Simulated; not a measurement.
# GaP (F-43m): Ca in place of Ga, part 3 of 3

Aim: put Ca in place of Ga into a supercell of GaP (F-43m) with 32 atoms, relax the atoms and find what it costs and how the neighbours respond, in several charge states.

DFT PBE, scalar-relativistic, plane waves, PAW.

## 6. More of the same log: Ca_Ga, charge -1, atoms relaxed at the host's cell

The log, continued:

```text
  atom  23  P      0.00195412     0.00195412     0.00042008
  atom  24  P     -0.00059637    -0.00059637     0.00059637
  atom  25  P      0.00059637     0.00059637     0.00059637
  atom  26  P     -0.00195412    -0.00195412     0.00042008
  atom  27  P     -0.00042008     0.00195412    -0.00195412
  atom  28  P      0.00195412    -0.00195412    -0.00042008
  atom  29  P     -0.00195412     0.00042008    -0.00195412
  atom  30  P      0.00042008     0.00195412     0.00195412
  atom  31  P     -0.00195412    -0.00042008     0.00195412
  atom  32  P     -0.00195412     0.00195412    -0.00042008
  max |Σ_I F_I| component: 2.56e-17 eV/Å
--- Charged-cell corrections in eV (Makov–Payne, q = -1.000 e, ε = 12.849) ---
  F (periodic)     = -70658.913586  (uncorrected; the corrections below are reported, never added to it)
  E_corr1          = +0.185212  (monopole, q²α_M/2εL)
  F Makov-Payne    = -70658.728374  (F + E_corr1; no measured alignment; for a localised charge, not one spread in a band: unchecked)
  no potential alignment in this run, which stands beside a crystal: run the host's input off dft write-host-input, and read the two finished runs by dft place-levels (neither reads a slab, a wire or a sheet, whose cell leaves a vacuum)
--- Band table (eV) ---
  k-point 0: bands = ["-32.5934", "-13.7205", "-13.7205", "-13.7205", "-7.8233", "-7.8192", "-7.8192", "-7.8192", "-7.8164", "-7.8164", "-7.8158", "-7.8158", "-7.8158", "-7.8037", "-7.8037", "-7.8037", "-7.7728", "-7.7647", "-7.7647", "-7.7647", "-7.7211", "-7.7211", "-7.7211", "-7.7192", "-7.7192", "-7.7177", "-7.7177", "-7.7177", "-7.7033", "-7.7033", "-7.7000", "-7.7000", "-7.7000", "-7.6985", "-7.6985", "-7.6985", "-7.6920", "-7.6920", "-7.6920", "-7.6916", "-7.6847", "-7.6806", "-7.6806", "-7.6775", "-7.6775", "-7.6775", "-7.6749", "-7.6749", "-7.6749", "-7.6593", "-7.6593", "-7.6593", "-7.6573", "-7.6573", "-7.6573", "-7.6557", "-7.6557", "-7.6507", "-7.6507", "-7.6507", "-7.6466", "-7.6388", "-7.6385", "-7.6385", "-7.6385", "-7.6313", "-7.6313", "-7.6313", "-7.6313", "-7.6313", "-7.6313", "-7.6281", "-7.6281", "-7.6123", "-7.6123", "-7.6123", "-7.5985", "-7.5985", "-7.5985", "-4.8320", "-4.8320", "-4.8320", "-4.4727", "-3.3023", "-3.3023", "-3.3023", "-3.2871", "-3.2871", "-3.2787", "-3.2787", "-3.2787", "-2.9531", "-2.9531", "-2.9531", "-2.4947", "0.6525", "0.6525", "0.6578", "0.6578", "0.6578", "0.6855", "0.6855", "0.6855", "0.9312", "0.9312", "0.9312", "2.4463", "2.9561", "2.9561", "2.9561", "3.3213", "3.5230", "3.5230", "3.5230", "3.6175", "3.6175", "3.6175", "3.6779", "3.6779", "3.9552", "3.9552", "3.9552", "4.7142", "4.7142", "4.7142", "4.7145", "4.7180", "4.7180", "4.8866", "4.8866", "4.8866", "5.4073", "5.4073", "5.4073", "5.4092", "6.0684", "6.0684", "6.1047", "6.1047", "6.1047", "6.5724", "6.5724", "6.5724", "8.7873", "8.7873", "8.7873", "8.9907", "9.0779", "9.0779", "9.0779", "9.1410", "9.1410", "9.1410", "9.2362", "9.2362", "9.5894", "9.5894", "9.5894", "10.7746", "11.1256", "11.1256", "11.2617", "11.2617", "11.2617", "11.4038", "11.4038", "11.4038", "11.4503", "11.4503", "11.5312", "11.5312", "11.5312", "11.9360", "11.9360", "11.9360"]
  k-point 1: bands = ["-32.5934", "-13.7205", "-13.7205", "-13.7205", "-7.8295", "-7.8295", "-7.8270", "-7.8157", "-7.8136", "-7.8136", "-7.8129", "-7.8081", "-7.8023", "-7.8002", "-7.8002", "-7.7953", "-7.7903", "-7.7764", "-7.7764", "-7.7479", "-7.7239", "-7.7239", "-7.7156", "-7.7152", "-7.7137", "-7.7137", "-7.7122", "-7.7121", "-7.7103", "-7.7103", "-7.7101", "-7.7066", "-7.7066", "-7.7064", "-7.7038", "-7.6925", "-7.6897", "-7.6889", "-7.6887", "-7.6887", "-7.6862", "-7.6862", "-7.6798", "-7.6764", "-7.6764", "-7.6762", "-7.6711", "-7.6702", "-7.6702", "-7.6660", "-7.6650", "-7.6596", "-7.6596", "-7.6596", "-7.6535", "-7.6511", "-7.6470", "-7.6466", "-7.6466", "-7.6459", "-7.6459", "-7.6431", "-7.6431", "-7.6392", "-7.6378", "-7.6348", "-7.6342", "-7.6320", "-7.6320", "-7.6313", "-7.6285", "-7.6275", "-7.6275", "-7.6144", "-7.6124", "-7.6121", "-7.5992", "-7.5985", "-7.5979", "-5.2508", "-4.4037", "-4.3121", "-4.3121", "-4.1155", "-3.6490", "-3.6019", "-3.6019", "-3.5488", "-3.1460", "-3.0452", "-2.9571", "-2.9571", "-2.5254", "-2.5071", "-2.5071", "0.1738", "0.2666", "0.5452", "0.5836", "0.5836", "0.6577", "0.7716", "0.8374", "0.8374", "1.1885", "2.1106", "2.4067", "2.4893", "2.4893", "2.9444", "3.0790", "3.1172", "3.1172", "3.6513", "3.7312", "3.8332", "3.8332", "4.1681", "4.3703", "4.3703", "4.3842", "4.4338", "4.4406", "4.4406", "4.4594", "4.4646", "4.5326", "4.5326", "4.8907", "4.9564", "4.9564", "5.3034", "5.4914", "5.5656", "5.5656", "5.5723", "5.7278", "5.9382", "5.9384", "5.9384", "6.0443", "6.5714", "6.5714", "8.5150", "9.1658", "9.2695", "9.2695", "9.3203", "9.4661", "9.4661", "9.5392", "9.6134", "9.7362", "9.8183", "9.9998", "10.0465", "10.0465", "10.0820", "10.2923", "10.2955", "10.2955", "10.4330", "10.7510", "10.8300", "10.8856", "10.8856", "10.9923", "11.3275", "11.4222", "11.4222", "11.5413", "11.6085", "11.6085", "11.6607", "11.8126"]
--- Relaxed structure (3 steps of the walk, 3 accepted, 0 SCFs on fresh bases) ---
  F+E_penalty+E_count = -70658.91358564 eV   max|allowed force component| = 1.612e-2 eV/Å
  atoms:
    - { symbol: Ca, position: [0.25, 0.5, 0.25000000000000006] }
    - { symbol: Ga, position: [0.505333600750477, 0.5000000000000001, -0.0011631808039063336] }
    - { symbol: Ga, position: [0.25000000000000017, 0.755333600750477, -0.0011631808039063163] }
    - { symbol: Ga, position: [0.75, 0.5000000000000001, 0.75] }
    - { symbol: Ga, position: [0.5011631808039064, 0.7511631808039064, 0.7564967815543833] }
    - { symbol: Ga, position: [0.2500000000000001, 0.0, 0.7500000000000001] }
    - { symbol: Ga, position: [-0.001163180803906344, 0.5000000000000001, 0.505333600750477] }
    - { symbol: Ga, position: [0.7564967815543835, 0.7511631808039065, 0.5011631808039063] }
    - { symbol: Ga, position: [0.5011631808039064, 0.006496781554383201, 0.5011631808039064] }
    - { symbol: Ga, position: [0.25, 0.24883681919609382, 0.505333600750477] }
    - { symbol: Ga, position: [-0.0011631808039063163, 0.755333600750477, 0.25000000000000017] }
    - { symbol: Ga, position: [0.7500000000000001, 0.0, 0.2500000000000001] }
    - { symbol: Ga, position: [0.5053336007504768, 0.24883681919609368, 0.25] }
    - { symbol: Ga, position: [-0.005333600750476907, -0.006496781554383233, -0.005333600750476907] }
    - { symbol: Ga, position: [0.7435032184456168, 0.24466639924952305, -0.00533360075047698] }
    - { symbol: Ga, position: [-0.00533360075047698, 0.24466639924952305, 0.7435032184456168] }
    - { symbol: P, position: [-0.02828267613323207, 0.22171732386676796, -0.02828267613323207] }
    - { symbol: P, position: [0.24999999999999994, 0.24808446487259683, 0.7529948101451049] }
    - { symbol: P, position: [-0.0019155351274032228, 0.5, 0.7529948101451049] }
    - { symbol: P, position: [0.5019155351274032, 0.254910345272508, 0.5019155351274032] }
    - { symbol: P, position: [0.25, 0.5000000000000001, 0.5282826761332322] }
    - { symbol: P, position: [0.004910345272508013, 0.7519155351274032, 0.5019155351274032] }
    - { symbol: P, position: [0.7529948101451049, 0.24808446487259686, 0.24999999999999997] }
    - { symbol: P, position: [0.5282826761332322, 0.5, 0.25] }
    - { symbol: P, position: [0.2500000000000001, 0.7782826761332323, 0.2500000000000001] }
    - { symbol: P, position: [-0.001915535127403195, 0.002994810145104776, 0.25] }
    - { symbol: P, position: [0.7529948101451049, 0.5, -0.0019155351274031673] }
    - { symbol: P, position: [0.5019155351274032, 0.7519155351274032, 0.004910345272507957] }
    - { symbol: P, position: [0.25, 0.0029948101451048037, -0.0019155351274031673] }
    - { symbol: P, position: [0.7470051898548953, 0.7450896547274922, 0.7470051898548955] }
    - { symbol: P, position: [0.49508965472749217, -0.0029948101451048037, 0.7470051898548954] }
    - { symbol: P, position: [0.7470051898548953, -0.002994810145104901, 0.4950896547274921] }
```

Run time: 40 s. Hardware: 8 threads of Arm Neoverse N1, shared host; peak memory 1.5 GiB.

The steps of the relaxation:

| step | energy from step 1 (eV/cell) | largest force component (eV/Å) |
| --- | --- | --- |
| 1 | 0.0000 | 0.1564 |
| 2 | -0.0250 | 0.0823 |
| 3 | -0.0329 | 0.0161 |

Step 1 is the start.

The largest move, 0.03 Å, is shared by several atoms, P25 among them.

Result: free energy -70658.914 eV, gap on the mesh 1.94 eV.

Density in a lattice plane of the grid's cell (edges 9.54 and 9.54 Å, at 0.500 of the third edge), which holds Ca and Ga and P.

Ten even steps from ' ' (-0.01 e/Å³) to '@' (52.34 e/Å³):
```
                        ..                      
                                                
                                                
                                    ..          
                                  ..@@..        
                                    ..          
                                                
                                                
....                                            
@@..                                          ::
                                                
                                                
                                                
                                                
            ..                                  
                                                
                                                
                                                
                        ..                      
                      ..@@::                    
```
Columns run along the first of these edges and rows up along the second, over one cell in 24 and 20 even steps from the bottom left corner. Atoms in the plane (fractional): Ca at (0.25, 0.25), Ga at (0.51, 1.00), Ga at (0.75, 0.75), Ga at (1.00, 0.51), P at (1.00, 0.75), P at (0.25, 0.53), P at (0.53, 0.25), P at (0.75, 1.00).

ELF in the same plane.

Ten even steps from ' ' (0.00) to '@' (0.93):
```
    ....        ..::::..  ..--%%@@==--%%%%++..  
==++++==::      ..::::::::::==##%%@@@@@@**::..::
##%%%%**--        ..::::....::==****==--::--**##
..--%%##--                    ::::::    ::++@@##
    ##++..                  ..::::  ++  ::%%@@..
++%%##--  ..--==--::..      ..::::    ::==%%%%==
@@%%==::--**%%%%##++::      ..::::::::::==##%%@@
--::::==%%%%####%%**--      ..::::::....::==**++
    ::**@@==    ****::                    ::::..
==  --%%@@..  ++%%**::                  ..::::  
..::==%%@@@@@@@@%%==                    ..::::..
::::==##@@@@##==..    ::========--..    ..::::::
....::--::..--==--  ::%%%%######**::      ..::::
        --%%%%@@##..##@@**..++%%##::            
      ..%%@@##%%##::@@@@    ==%%##..            
      ..%%@@@@%%::++@@%%--++%%%%==              
        --****....##%%%%@@@@%%==....--==++==::  
                ..==****==------==**####%%##--  
                  ::::::..  ::==%%%%::--%%##--  
                ..::::  ==  ::##@@--    ##**::  
```
Columns run along the first of these edges and rows up along the second, over one cell in 24 and 20 even steps from the bottom left corner. Atoms in the plane (fractional): Ca at (0.25, 0.25), Ga at (0.51, 1.00), Ga at (0.75, 0.75), Ga at (1.00, 0.51), P at (1.00, 0.75), P at (0.25, 0.53), P at (0.53, 0.25), P at (0.75, 1.00).

Both are smooth fields of the valence electrons: close to the nuclei they are not physical.

The highest ELF values outside the cores: 0.94 on the P–Ca line, 0.9 Å from P; 0.92 on the P–Ga line, 0.8 Å from P.

## 7. How the shell moved

| state | neighbours of the first change (round the atom where it ends) | largest move from the ideal sites (Å) | cell moment (μB) | gap on the mesh (eV) |
| --- | --- | --- | --- | --- |
| ideal sites | 4 P at 2.38 Å |  | 0.00 |  |
| charge 0 | 4 P at 2.69 Å | 0.30 | 1.00 | none |
| charge -1 | 4 P at 2.65 Å | 0.27 | 0.00 | 1.94 |

## 8. Charge states against the Fermi level

dft place-levels adds the point-charge and alignment terms and sets the Fermi level at the host's valence top:

| charge | point-charge term (eV) | alignment (eV) | energy over the neutral state (eV) |
| --- | --- | --- | --- |
| 0 | 0.00 | 0.00 | 0.00 |
| -1 | 0.19 | -0.12 | -0.05 |

| Fermi level (eV) | lowest charge |
| --- | --- |
| 0.00 | -1 |
| 0.20 | -1 |
| 0.40 | -1 |
| 0.59 | -1 |
| 0.79 | -1 |
| 0.99 | -1 |
| 1.19 | -1 |
| 1.38 | -1 |
| 1.58 | -1 |

## 9. Outcome

This closing draws on all 3 parts.

| quantity | value |
| --- | --- |
| formation energy, neutral | 1.27 eV |
| largest move, neutral | 0.30 Å |
| host gap | 1.58 eV |
| transition levels over the valence top | (0/-1) -0.05 eV |

In words: With atoms taken from and given to the elements' standard states, the neutral defect costs 1.27 eV; that is one limit of the chemical potentials, and it holds no correction for gases. In the neutral cell the 4 nearest neighbours move out by 0.30 Å on average. With charge the mean shift is +0.27 Å at -1. Charge -1 is lowest over the whole gap. The level (0/-1) falls outside the gap. The program doubts the potential alignment. The levels are placed in the host's semilocal Kohn-Sham gap. A cell of 32 atoms is small: the defect feels its images, and no test of size was made.
